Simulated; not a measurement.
# Li3Pt: single points about a listed cell, part 2 of 2

A set of self-consistent runs on Li3Pt under random distortions, further strains and shifts, distortions that keep the symmetry, other functionals, to map its energy surface near the listed cell.

DFT PBEsol, scalar-relativistic, plane waves, PAW. Earlier steps stand in the parts before.

## 6. Another functional, on a distorted cell: r2SCAN

What differs from the listed cell: strain xx, yy, zz, yz, xz, xy = -0.2, -0.2, -0.2, +0.0, +0.0, +0.0 %.

File input.yaml:

```yaml
crystal:
  lattice:
    - [0.0, 3.0024439997, 3.0024439997]
    - [3.0024439997, 0.0, 3.0024439997]
    - [3.0024439997, 3.0024439997, 0.0]
  atoms:
    - { symbol: Li, position: [0.25, 0.25, 0.25] }
    - { symbol: Li, position: [0.75, 0.75, 0.75] }
    - { symbol: Li, position: [0.5, 0.5, 0.5] }
    - { symbol: Pt, position: [0.0, 0.0, 0.0] }
basis:
  ecutwfc: 500
kpoints:
  mp_grid: { grid: [12, 12, 12] }
hamiltonian:
  xc: r2scan
scf:
  occupations: { method: gaussian, width: 0.1 }
output:
  forces: true
  stress: true
  eigenvalues: true
  populations: true
```

The log of the run, cut to the lines that bear on the results:

```text
Warning: RAYON_NUM_THREADS=1 ignored (pool sized by the plan → 1); use --threads N
[...]
Pseudopotentials: kind: paw
Pseudopotential: Li, paw, valence charge 3, recommended cutoff 500 eV (meta_gga), Li.paw
Pseudopotential: Pt, paw, valence charge 18, recommended cutoff 500 eV (meta_gga), Pt.paw
Functional definition: r2SCAN
[...]
Crystal: 4 atoms, lattice volume = 54.132 Å³
Basis set: ecut = 500 eV, 1363 PW (Γ), exchange–correlation on 128×128×128 points (64 copies of the dense FFT grid, shifted against one another)
Bands: 18, of which v1, the nominal top of the filled ones, is band 14 counted from 1 (13 counted from 0)
Symmetry: 48 space group operations
Space group: Fm-3m (ITA 225), of the structure as read, at distance tolerance 3.8e-5 Å
k-points: 72 of 1728
[...]
E sigma→0 (E₀):  -13153.840494 eV
Entropy (-TS):   -0.006855 eV (-1.714 meV/atom)
Fermi energy:    7.866988 eV
[...]
--- Forces (eV/Å), atoms counted from 1 ---
  atom   1  Li     0.00000000     0.00000000    -0.00000000
  atom   2  Li    -0.00000000     0.00000000     0.00000000
  atom   3  Li     0.00000000    -0.00000000    -0.00000000
  atom   4  Pt    -0.00000000     0.00000000    -0.00000000
[...]
--- Stress (GPa, compression-positive) ---
        0.632486      -0.000000      -0.000000
        0.000000       0.632486       0.000000
        0.000000       0.000000       0.632486
  P = ⅓ Tr σ = 0.6325 GPa (6.325 kbar)
--- Band table (eV; the first three rows and the last of 72) ---
  k-point 0: bands = ["-91.5531", "-45.2012", "-45.2012", "-45.2012", "-39.6660", "-38.8866", "-38.8630", "1.9284", "4.8926", "4.8926", "4.8926", "5.6010", "5.6010", "13.1946", "13.1946", "13.1946", "16.1416", "16.1416"]
[...]
--- Löwdin populations: 4 sites ---
  site symbol       q [e]
     0     Li      2.6720
     1     Li      2.6720
     2     Li      2.5956
     3     Pt     18.7965
  spilling = 0.009779 (of n_electrons = 27.000000)
```

Run time: 8.7 s. Hardware: 1 thread of an x86-64 CPU, shared host; peak memory 0.54 GiB.

Site by site:

| atom | Löwdin electrons |
| --- | --- |
| Li1 | 2.67 |
| Li2 | 2.67 |
| Li3 | 2.60 |
| Pt4 | 18.80 |

The Löwdin counts miss 0.26 of the 27 electrons, which the atomic orbitals do not span, so they are no charges.

## 7. Another functional, on a distorted cell: LDA

The change: strain xx, yy, zz, yz, xz, xy = +1.6, +1.6, +1.6, +0.0, +0.0, +0.0 %.

input.yaml, as its differences from that of step 6:

```diff
@@ -2,5 +2,5 @@
   lattice:
-    - [0.0, 3.0024439997, 3.0024439997]
-    - [3.0024439997, 0.0, 3.0024439997]
-    - [3.0024439997, 3.0024439997, 0.0]
+    - [0.0, 3.0563667933, 3.0563667933]
+    - [3.0563667933, 0.0, 3.0563667933]
+    - [3.0563667933, 3.0563667933, 0.0]
   atoms:
@@ -11,3 +11,3 @@
 basis:
-  ecutwfc: 500
+  ecutwfc: 420
 kpoints:
@@ -15,3 +15,3 @@
 hamiltonian:
-  xc: r2scan
+  xc: lda
 scf:
```

The log of the run, cut to the lines that bear on the results:

```text
Warning: RAYON_NUM_THREADS=1 ignored (pool sized by the plan → 1); use --threads N
[...]
Pseudopotentials: kind: paw
Pseudopotential: Li, paw, valence charge 3, recommended cutoff 420 eV (normal), Li.paw
Pseudopotential: Pt, paw, valence charge 18, recommended cutoff 420 eV (normal), Pt.paw
Functional definition: SPW92
[...]
Crystal: 4 atoms, lattice volume = 57.101 Å³
Basis set: ecut = 420 eV, 1139 PW (Γ)
Bands: 18, of which v1, the nominal top of the filled ones, is band 14 counted from 1 (13 counted from 0)
Symmetry: 48 space group operations
Space group: Fm-3m (ITA 225), of the structure as read, at distance tolerance 3.9e-5 Å
k-points: 72 of 1728
[...]
SCF iter   1: F=—  HF=-12851.436836 eV  |F-HF|=—  |Δ(HF+E_count)|=         —  Δρ=5.38e-3  dr2=5.17e-3  ethr=1.77e-3  ⟨swp⟩=3.8  Hψ=5230  notcnv=0
[...]
E sigma→0 (E₀):  -12851.417900 eV
Entropy (-TS):   -0.007551 eV (-1.888 meV/atom)
Fermi energy:    7.074862 eV
[...]
--- Forces (eV/Å), atoms counted from 1 ---
  atom   1  Li     0.00000000    -0.00000000     0.00000000
  atom   2  Li    -0.00000000    -0.00000000     0.00000000
  atom   3  Li     0.00000000    -0.00000000    -0.00000000
  atom   4  Pt     0.00000000     0.00000000    -0.00000000
[...]
--- Stress (GPa, compression-positive) ---
       -4.702682      -0.000000      -0.000000
       -0.000000      -4.702682       0.000000
        0.000000      -0.000000      -4.702682
  P = ⅓ Tr σ = -4.7027 GPa (-47.027 kbar)
--- Band table (eV; the first three rows and the last of 72) ---
  k-point 0: bands = ["-90.3362", "-44.4666", "-44.4666", "-44.4666", "-37.9166", "-37.1599", "-37.1390", "1.7209", "4.4464", "4.4464", "4.4464", "5.0887", "5.0887", "11.9056", "11.9056", "11.9056", "14.4498", "14.4498"]
[...]
--- Löwdin populations: 4 sites ---
  site symbol       q [e]
     0     Li      2.6732
     1     Li      2.6732
     2     Li      2.6054
     3     Pt     18.7617
  spilling = 0.010614 (of n_electrons = 27.000000)
```

Run time: 3.5 s. Hardware: 1 thread of an x86-64 CPU, shared host; peak memory 0.38 GiB.

Per atom:

| atom | Löwdin electrons |
| --- | --- |
| Li1 | 2.67 |
| Li2 | 2.67 |
| Li3 | 2.61 |
| Pt4 | 18.76 |

The Löwdin counts miss 0.29 of the 27 electrons, which the atomic orbitals do not span, so they are no charges.

## 8. Random moves and strain, cell strained

Against the listed cell: strain xx, yy, zz, yz, xz, xy = +0.3, -0.2, -4.4, -0.6, +0.7, +0.2 %; atoms moved by 0.10 Å root mean square, at most 0.12 Å.

File input.yaml:

```yaml
crystal:
  lattice:
    - [0.0273974707, 2.9850912658, 2.857035909]
    - [3.0377509488, -0.0106762921, 2.8951096717]
    - [3.0226838436, 3.0080979234, 0.0043908131]
  atoms:
    - { symbol: Li, position: [0.2238911227, 0.2494014776, 0.2562977857] }
    - { symbol: Li, position: [0.7689199582, 0.7353096001, 0.7376504877] }
    - { symbol: Li, position: [0.5110227876, 0.4823768403, 0.5193355988] }
    - { symbol: Pt, position: [-0.0038355311, 0.0329137445, -0.0132822097] }
basis:
  ecutwfc: 420
kpoints:
  mp_grid: { grid: [12, 12, 12] }
hamiltonian:
  xc: pbesol
scf:
  occupations: { method: gaussian, width: 0.1 }
output:
  forces: true
  stress: true
  eigenvalues: true
```

The log of the run, cut to the lines that bear on the results:

```text
Warning: RAYON_NUM_THREADS=1 ignored (pool sized by the plan → 1); use --threads N
[...]
Pseudopotentials: kind: paw
Pseudopotential: Li, paw, valence charge 3, recommended cutoff 420 eV (normal), Li.paw
Pseudopotential: Pt, paw, valence charge 18, recommended cutoff 420 eV (normal), Pt.paw
Functional definition: PBEsol
[...]
Crystal: 4 atoms, lattice volume = 52.043 Å³
Basis set: ecut = 420 eV, 999 PW (Γ), exchange–correlation on 60×60×60 points (8 copies of the dense FFT grid, shifted against one another)
Bands: 18, of which v1, the nominal top of the filled ones, is band 14 counted from 1 (13 counted from 0)
Symmetry: 1 space group operations
Space group: P1 (ITA 1), of the structure as read, at distance tolerance 3.7e-5 Å
k-points: 868 of 1728 (time reversal used)
[...]
SCF converged after 6 iterations
Free energy (F): -12994.109308 eV
[...]
E sigma→0 (E₀):  -12994.105990 eV
Entropy (-TS):   -0.006637 eV (-1.659 meV/atom)
Fermi energy:    8.256227 eV
[...]
--- Forces (eV/Å), atoms counted from 1 ---
  atom   1  Li    -0.00332372     0.28526292     0.47891014
  atom   2  Li     0.48145525    -0.19037095     0.08490068
  atom   3  Li    -0.05185918    -0.25286521    -0.01330235
  atom   4  Pt    -0.42613729     0.15790716    -0.55033228
[...]
--- Stress (GPa, compression-positive) ---
        2.562737      -0.329383      -0.258564
       -0.329383       2.718335       0.344913
       -0.258564       0.344913       3.015034
  P = ⅓ Tr σ = 2.7654 GPa (27.654 kbar)
--- Band table (eV; the first three rows and the last of 868) ---
  k-point 0: bands = ["-89.2119", "-43.4342", "-43.4302", "-43.4000", "-36.8918", "-36.2071", "-36.1773", "2.6126", "5.2973", "5.3179", "5.4290", "6.0150", "6.1007", "13.2430", "13.2890", "13.3961", "15.7187", "16.0804"]
[...]
```

It took 48 s on 1 thread of an x86-64 CPU, shared host; peak memory 1.1 GiB.

## 9. Summary of results

This closing draws on all 2 parts.

```
step                                             case  energy (meV/atom)  pressure (GPa)  largest force (eV/Å)  gap on the mesh (eV)
   2             a distortion that keeps the symmetry               +0.0            -1.5                  0.00                  0.00
   3                   a distortion of lower symmetry            +117.3*             1.8                  1.20                  0.00
   4                  a change within the space group               +5.5            -2.7                  0.00                  0.00
   5                  a change within the space group              +26.9             7.1                  0.00                  0.00
   6  another functional, on a distorted cell: r2SCAN                n/a             0.6                  0.00                  0.00
   7     another functional, on a distorted cell: LDA                n/a            -4.7                  0.00                  0.00
   8           random moves and strain, cell strained              +26.2             2.8                  0.71                  0.00
```

Energies are counted from step 2, with the smearing taken to zero; a star marks another k mesh, which can shift energies by itself, so starred rows don't rank against the others. Other atoms or functionals have another zero of energy (n/a). A gap of 0.00 means none on the mesh at this level.

What this shows: Among the distorted cells of the listed formula and level the largest force, 1.20 eV/Å, comes in step 3, shared by 2 atoms. The pressure is 7.1 GPa in the smallest cell and -2.7 GPa in the largest; between them shape and moved atoms count too. The distorted cells of the listed formula and level show no gap on the mesh. The runs treat Pt without spin-orbit coupling.
